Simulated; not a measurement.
Molecular dynamics of MnH$_{10}$S$_{2}$N$_{4}$O$_{8}$

Input file:

```yaml
crystal:
  lattice:
    - [5.49882, 0.0, 0.0]
    - [-0.961966, 5.907344, 0.0]
    - [-1.867272, -0.657561, 7.278901]
  atoms:
    - { symbol: Mn, position: [0.01826079, -0.00727715, 0.00381964], spin: 3.5 }
    - { symbol: H, position: [0.06371905, 0.87518599, 0.38346781] }
    - { symbol: H, position: [0.8382698, 0.07661843, 0.5997632] }
    - { symbol: H, position: [0.88413488, 0.69019159, 0.25729269] }
    - { symbol: H, position: [0.06919261, 0.30704391, 0.73175286] }
    - { symbol: H, position: [0.28072415, 0.63046519, 0.43317867] }
    - { symbol: H, position: [0.66420963, 0.40191097, 0.61556375] }
    - { symbol: H, position: [0.4085198, 0.83773743, 0.30109544] }
    - { symbol: H, position: [0.55848562, 0.20000532, 0.73198209] }
    - { symbol: H, position: [0.21723519, 0.52254087, 0.18891079] }
    - { symbol: H, position: [0.69871999, 0.4463702, 0.84097347] }
    - { symbol: S, position: [0.61683524, 0.24243821, 0.21474001] }
    - { symbol: S, position: [0.38505221, 0.7658261, 0.77944497] }
    - { symbol: "N", position: [0.05480385, 0.7946378, 0.25368429] }
    - { symbol: "N", position: [0.92032741, 0.19507568, 0.72664979] }
    - { symbol: "N", position: [0.24982696, 0.67055485, 0.28871559] }
    - { symbol: "N", position: [0.72097822, 0.33099792, 0.73448437] }
    - { symbol: O, position: [0.36845714, 0.22545816, 0.07289047] }
    - { symbol: O, position: [0.63653008, 0.82006643, 0.91217309] }
    - { symbol: O, position: [0.826459, 0.28054812, 0.11565618] }
    - { symbol: O, position: [0.1734747, 0.73945641, 0.88733565] }
    - { symbol: O, position: [0.60676175, 0.00804086, 0.29512801] }
    - { symbol: O, position: [0.35689827, 0.96385741, 0.66972485] }
    - { symbol: O, position: [0.68285343, 0.43163804, 0.36015275] }
    - { symbol: O, position: [0.34936993, 0.54776048, 0.6770904] }
magnetization:
  spin_polarized: true
basis:
  ecutwfc: 420.0
kpoints:
  mp_grid: { grid: [2, 2, 1] }
hamiltonian:
  xc: pbe
scf:
  occupations: { method: fermi_dirac, width: 0.05 }
  lower_state_search: "off"
md:
  timestep: 0.5
  n_steps: 230
  ensemble: nve
  temperature: 910.0
  initial_velocities: maxwell_boltzmann
  seed: 704794
```

Command:

```bash
$ dft run input.yaml --threads 1 --pin off --max-ram 3072MiB --backend cpu --events-out ev --progress --plain --runs-dir out
```

It goes on from the last frame of an earlier run, with new velocities.

Output, in part (step lines):

```
md step     0: t =     0.00 fs  T =   910.0 K  F+E_penalty+E_count = -11934.69243508 eV  E_kin = 2.823038 eV  conserved = -11931.86939671 eV  (13 SCF iters)
md step     1: t =     0.50 fs  T =   893.4 K  F+E_penalty+E_count = -11934.64098304 eV  E_kin = 2.771435 eV  conserved = -11931.86954787 eV  (8 SCF iters)
md step     2: t =     1.00 fs  T =   873.1 K  F+E_penalty+E_count = -11934.57668847 eV  E_kin = 2.708645 eV  conserved = -11931.86804370 eV  (8 SCF iters)
md step     3: t =     1.50 fs  T =   857.8 K  F+E_penalty+E_count = -11934.52622423 eV  E_kin = 2.661085 eV  conserved = -11931.86513950 eV  (8 SCF iters)
md step     4: t =     2.00 fs  T =   861.2 K  F+E_penalty+E_count = -11934.53469676 eV  E_kin = 2.671600 eV  conserved = -11931.86309677 eV  (8 SCF iters)
md step     5: t =     2.50 fs  T =   892.5 K  F+E_penalty+E_count = -11934.63277041 eV  E_kin = 2.768800 eV  conserved = -11931.86397008 eV  (8 SCF iters)
md step     6: t =     3.00 fs  T =   947.8 K  F+E_penalty+E_count = -11934.80752850 eV  E_kin = 2.940228 eV  conserved = -11931.86730037 eV  (8 SCF iters)
md step     7: t =     3.50 fs  T =  1011.6 K  F+E_penalty+E_count = -11935.00889748 eV  E_kin = 3.138228 eV  conserved = -11931.87066936 eV  (8 SCF iters)
[... lines left out ...]
md step   230: t =   115.00 fs  T =   774.6 K  F+E_penalty+E_count = -11934.26868479 eV  E_kin = 2.402894 eV  conserved = -11931.86579059 eV  (8 SCF iters)
```

The steps, from the saved trajectory:

```
time (fs)  T (K)  potential energy less start (eV)  conserved less start (meV/atom)
      0.0    910                             0.000                             0.00
      3.5   1012                            -0.316                            -0.05
      7.0   1084                            -0.537                             0.10
     10.5    878                             0.100                             0.05
     14.0    879                             0.092                            -0.13
     17.5    930                            -0.059                             0.11
     21.0    884                             0.083                             0.07
     24.5    761                             0.464                             0.05
     28.0    761                             0.464                             0.07
     31.5    783                             0.394                             0.00
     35.0    721                             0.591                             0.18
     38.5    953                            -0.135                            -0.03
     42.0    874                             0.113                             0.02
     45.5    666                             0.761                             0.19
     49.0    789                             0.375                             0.03
     52.5    877                             0.104                             0.08
     56.0    896                             0.042                            -0.03
     59.5    758                             0.475                             0.17
     63.0    752                             0.493                             0.09
     66.5    866                             0.133                            -0.10
     70.0    807                             0.327                             0.25
     73.5    911                            -0.004                             0.00
     77.0    756                             0.477                             0.00
     80.5    781                             0.401                             0.05
     84.0    875                             0.110                             0.04
     87.5    880                             0.089                            -0.11
     91.0    748                             0.506                             0.14
     94.5    863                             0.147                             0.10
     98.0    965                            -0.179                            -0.32
    101.5    697                             0.661                             0.06
    105.0    784                             0.397                             0.18
    108.5    970                            -0.194                            -0.29
    112.0    792                             0.364                            -0.07
```

All steps were run. The conserved energy stayed within 0.57 meV per atom of its start (net change 0.14 meV per atom), so the integration is sound. A run of 0.12 ps of so small a system gives no equilibrium averages. No Hubbard correction was used and the magnetic state wasn't searched. Limits of this set-up: coarse k mesh.

Mean squared displacements from the first frame to the last, about the centre of mass: Mn 0.03 Å², H 0.21 Å², S 0.14 Å², N 0.12 Å², O 0.21 Å².

Last frame:

```xyz
25
Lattice="5.4988 0.0000 0.0000 -0.9620 5.9073 0.0000 -1.8673 -0.6576 7.2789" Properties=species:S:1:pos:R:3
Mn 0.022 0.092 0.125
H -1.325 5.094 2.792
H 3.921 0.207 4.829
H 4.087 3.900 1.927
H -1.363 1.324 5.871
H 0.065 3.429 3.187
H 2.364 1.983 3.965
H 1.078 4.798 2.597
H 1.613 0.610 4.981
H 0.811 3.257 1.490
H 1.999 2.104 5.759
S 2.992 1.152 1.748
S -0.403 3.947 5.435
N -0.788 4.679 1.909
N 3.432 0.612 5.573
N 0.447 4.013 2.318
N 2.329 1.369 4.978
O 1.903 1.073 0.688
O 0.960 3.977 6.165
O 4.344 1.433 1.030
O -1.401 3.835 6.465
O 3.288 -0.035 2.536
O -0.617 5.333 4.669
O 2.612 2.409 2.581
O -0.390 2.783 4.489
```

Run time: 21 min on 1 thread of Intel(R) Xeon(R) Platinum 8488C (Sapphire Rapids) (shared host), peak memory 0.72 GiB.
